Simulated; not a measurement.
# Te: biaxial against axial strain, part 2 of 2

The task, for Te: map the energy over biaxial and axial strain.

DFT LDA, scalar-relativistic, plane waves, PAW. The steps go on from the part before.

## 15. p = -0.040, q = -0.080

File input.yaml:

```yaml
crystal:
  lattice:
    - [2.213668169, 1.2780619133, 1.5556774076]
    - [-2.213668169, 1.2780619133, 1.5556774076]
    - [0.0, -2.5561238265, 1.5556774076]
  atoms:
    - { symbol: Te, position: [0.5, 0.5, 0.5] }
basis:
  ecutwfc: 420
kpoints:
  mp_grid: { grid: [15, 15, 15] }
hamiltonian:
  xc: lda
scf:
  occupations: { method: gaussian, width: 0.15 }
output:
  forces: true
  stress: true
  eigenvalues: true
```

What it wrote, cut to the lines that bear on the results:

```text
[...]
SCF converged after 6 iterations
Free energy (F): -6827.064912 eV
[...]
E sigma→0 (E₀):  -6827.062512 eV
Entropy (-TS):   -0.004800 eV (-4.800 meV/atom)
Fermi energy:    12.706865 eV
[...]
--- Forces (eV/Å), atoms counted from 1 ---
  atom   1  Te     0.00000000     0.00000000    -0.00000000
[...]
--- Stress (GPa, compression-positive) ---
       12.504804       0.000000       0.000000
        0.000000      12.504804      -0.000000
        0.000000      -0.000000       9.342268
  P = ⅓ Tr σ = 11.4506 GPa (114.506 kbar)
--- Band table (eV; the first three rows and the last of 344) ---
  k-point 0: bands = ["-24.9230", "-24.9230", "-24.7937", "-24.7937", "-24.7660", "-2.6714", "13.8408", "14.5501", "14.5501", "19.0092", "19.0092", "20.1809"]
[...]
```

Wall time 5.8 s (1 thread of an Arm CPU, shared host); peak memory 0.35 GiB.

## 16. p = -0.040, q = 0.000

input.yaml, as its differences from that of step 15:

```diff
@@ -2,5 +2,5 @@
   lattice:
-    - [2.213668169, 1.2780619133, 1.5556774076]
-    - [-2.213668169, 1.2780619133, 1.5556774076]
-    - [0.0, -2.5561238265, 1.5556774076]
+    - [2.213668169, 1.2780619133, 1.6909537039]
+    - [-2.213668169, 1.2780619133, 1.6909537039]
+    - [0.0, -2.5561238265, 1.6909537039]
   atoms:
```

What it wrote, cut to the lines that bear on the results:

```text
[...]
SCF converged after 6 iterations
Free energy (F): -6827.162457 eV
[...]
E sigma→0 (E₀):  -6827.160316 eV
Entropy (-TS):   -0.004283 eV (-4.283 meV/atom)
Fermi energy:    11.225929 eV
[...]
--- Forces (eV/Å), atoms counted from 1 ---
  atom   1  Te     0.00000000     0.00000000    -0.00000000
[...]
--- Stress (GPa, compression-positive) ---
        4.638188       0.000000       0.000000
        0.000000       4.638188      -0.000000
       -0.000000      -0.000000       4.200397
  P = ⅓ Tr σ = 4.4923 GPa (44.923 kbar)
--- Band table (eV; the first three rows and the last of 344) ---
  k-point 0: bands = ["-26.2621", "-26.2621", "-26.1642", "-26.1642", "-26.1498", "-3.4691", "12.3733", "12.6806", "12.6806", "17.3863", "17.3863", "18.1478"]
[...]
```

Run time: 6.7 s. Hardware: 1 thread of an Arm CPU, shared host; peak memory 0.37 GiB.

## 17. p = -0.040, q = 0.080

input.yaml, as its differences from that of step 16:

```diff
@@ -2,5 +2,5 @@
   lattice:
-    - [2.213668169, 1.2780619133, 1.6909537039]
-    - [-2.213668169, 1.2780619133, 1.6909537039]
-    - [0.0, -2.5561238265, 1.6909537039]
+    - [2.213668169, 1.2780619133, 1.8262300002]
+    - [-2.213668169, 1.2780619133, 1.8262300002]
+    - [0.0, -2.5561238265, 1.8262300002]
   atoms:
```

What it wrote, cut to the lines that bear on the results:

```text
[...]
SCF converged after 6 iterations
Free energy (F): -6827.186849 eV
[...]
E sigma→0 (E₀):  -6827.184023 eV
Entropy (-TS):   -0.005652 eV (-5.652 meV/atom)
Fermi energy:    9.899918 eV
[...]
--- Forces (eV/Å), atoms counted from 1 ---
  atom   1  Te     0.00000000    -0.00000000     0.00000000
[...]
--- Stress (GPa, compression-positive) ---
       -0.648920      -0.000000      -0.000000
        0.000000      -0.648920      -0.000000
        0.000000      -0.000000      -0.651877
  P = ⅓ Tr σ = -0.6499 GPa (-6.499 kbar)
--- Band table (eV; the first three rows and the last of 344) ---
  k-point 0: bands = ["-27.4310", "-27.4310", "-27.3577", "-27.3551", "-27.3551", "-4.1532", "11.1249", "11.1249", "11.1704", "16.0964", "16.0964", "16.4523"]
[...]
```

Wall time 7.2 s (1 thread of an Arm CPU, shared host); peak memory 0.38 GiB.

## 18. p = 0.000, q = -0.040

input.yaml, as its differences from that of step 17:

```diff
@@ -2,5 +2,5 @@
   lattice:
-    - [2.213668169, 1.2780619133, 1.8262300002]
-    - [-2.213668169, 1.2780619133, 1.8262300002]
-    - [0.0, -2.5561238265, 1.8262300002]
+    - [2.3059043427, 1.331314493, 1.6233155557]
+    - [-2.3059043427, 1.331314493, 1.6233155557]
+    - [0.0, -2.6626289859, 1.6233155558]
   atoms:
```

What it wrote, cut to the lines that bear on the results:

```text
Warning: RAYON_NUM_THREADS=1 ignored (pool sized by the plan → 1); use --threads N
[...]
[... 3 set-up lines as earlier in the session ...]
[...]
Crystal: 1 atoms, lattice volume = 29.900 Å³
Basis set: ecut = 420 eV, 557 PW (Γ)
Bands: 12, of which v1, the nominal top of the filled ones, is band 8 counted from 1 (7 counted from 0)
[... 2 set-up lines as earlier in the session ...]
k-points: 344 of 3375
[...]
SCF iter   1: F=—  HF=-6827.186491 eV  |F-HF|=—  |Δ(HF+E_count)|=         —  Δρ=4.86e-3  dr2=3.25e-3  ethr=1.77e-3  ⟨swp⟩=5.1  Hψ=24881  notcnv=0
[...]
SCF iter   6: F=-6827.184070 eV  HF=-6827.184070 eV  |F-HF|=9.64e-9  |Δ(HF+E_count)|=   4.35e-8  Δρ=4.96e-6  dr2=7.91e-9  ethr=4.36e-10  ⟨swp⟩=4.2  Hψ=21521  notcnv=0
[...]
SCF converged after 6 iterations
Free energy (F): -6827.184070 eV
[...]
E sigma→0 (E₀):  -6827.181663 eV
Entropy (-TS):   -0.004815 eV (-4.815 meV/atom)
Fermi energy:    10.432218 eV
[...]
--- Forces (eV/Å), atoms counted from 1 ---
  atom   1  Te    -0.00000000     0.00000000    -0.00000000
[...]
--- Stress (GPa, compression-positive) ---
        0.651017       0.000000       0.000000
        0.000000       0.651017       0.000000
        0.000000       0.000000       0.710601
  P = ⅓ Tr σ = 0.6709 GPa (6.709 kbar)
--- Band table (eV; the first three rows and the last of 344) ---
  k-point 0: bands = ["-26.9117", "-26.9117", "-26.8311", "-26.8311", "-26.8039", "-3.8104", "11.4422", "12.0936", "12.0936", "16.8370", "16.8370", "17.3015"]
[...]
```

Run time: 7 s. Hardware: 1 thread of an Arm CPU, shared host; peak memory 0.38 GiB.

## 19. Point p = 0.000, q = 0.040

input.yaml, as its differences from that of step 18:

```diff
@@ -2,5 +2,5 @@
   lattice:
-    - [2.3059043427, 1.331314493, 1.6233155557]
-    - [-2.3059043427, 1.331314493, 1.6233155557]
-    - [0.0, -2.6626289859, 1.6233155558]
+    - [2.3059043427, 1.331314493, 1.758591852]
+    - [-2.3059043427, 1.331314493, 1.758591852]
+    - [0.0, -2.6626289859, 1.7585918521]
   atoms:
```

What it wrote, cut to the lines that bear on the results:

```text
[...]
SCF converged after 6 iterations
Free energy (F): -6827.168319 eV
[...]
E sigma→0 (E₀):  -6827.165559 eV
Entropy (-TS):   -0.005519 eV (-5.519 meV/atom)
Fermi energy:    9.151806 eV
[...]
--- Forces (eV/Å), atoms counted from 1 ---
  atom   1  Te    -0.00000000     0.00000000    -0.00000000
[...]
--- Stress (GPa, compression-positive) ---
       -3.304554       0.000000       0.000000
        0.000000      -3.304554       0.000000
        0.000000       0.000000      -2.731202
  P = ⅓ Tr σ = -3.1134 GPa (-31.134 kbar)
--- Band table (eV; the first three rows and the last of 344) ---
  k-point 0: bands = ["-28.0734", "-28.0734", "-28.0145", "-28.0145", "-28.0000", "-4.5208", "10.1919", "10.4805", "10.4805", "15.4525", "15.4525", "15.5590"]
[...]
```

It took 7.3 s on 1 thread of an Arm CPU, shared host; peak memory 0.38 GiB.

## 20. The scan collected

Energy above the undisturbed cell in meV/atom; points alike by symmetry are filled in, and a dash was not computed:

| p \ q | -0.080 | -0.040 | 0.000 | 0.040 | 0.080 |
| --- | --- | --- | --- | --- | --- |
| -0.080 | 366.6 | 244.5 | 148.1 | 76.5 | 28.3 |
| -0.040 | 118.0 | – | 20.4 | – | -4.0 |
| 0.000 | 11.5 | -1.2 | 0.0 | 14.6 | 42.2 |
| 0.040 | – | – | – | – | – |
| 0.080 | 98.6 | – | 181.8 | – | 298.1 |

Pressure in GPa:

| p \ q | -0.080 | -0.040 | 0.000 | 0.040 | 0.080 |
| --- | --- | --- | --- | --- | --- |
| -0.080 | 23.6 | 18.1 | 13.1 | 8.9 | 5.3 |
| -0.040 | 11.5 | – | 4.5 | – | -0.6 |
| 0.000 | 3.0 | 0.7 | -1.4 | -3.1 | -4.6 |
| 0.040 | – | – | – | – | – |
| 0.080 | -6.2 | – | -7.6 | – | -8.5 |

## 21. Outcome

This closing draws on all 2 parts.

```
                         quantity                                        value
                    highest point  366.6 meV/atom at (p, q) = (-0.080, -0.080)
lowest point away from the origin             -4.0 meV/atom at (-0.040, 0.080)
```

What this shows: Of the points run, the lowest is (-0.040, 0.080), 4.0 meV/atom below the undisturbed cell, which was taken as given and not relaxed at this level. At |p| = |q| = 0.080, points where p and q have the same sign cost 332.4 meV/atom on average, those of opposite sign 63.5: stretching in the plane is cheaper with a contraction along z. The runs treat Te without spin-orbit coupling.
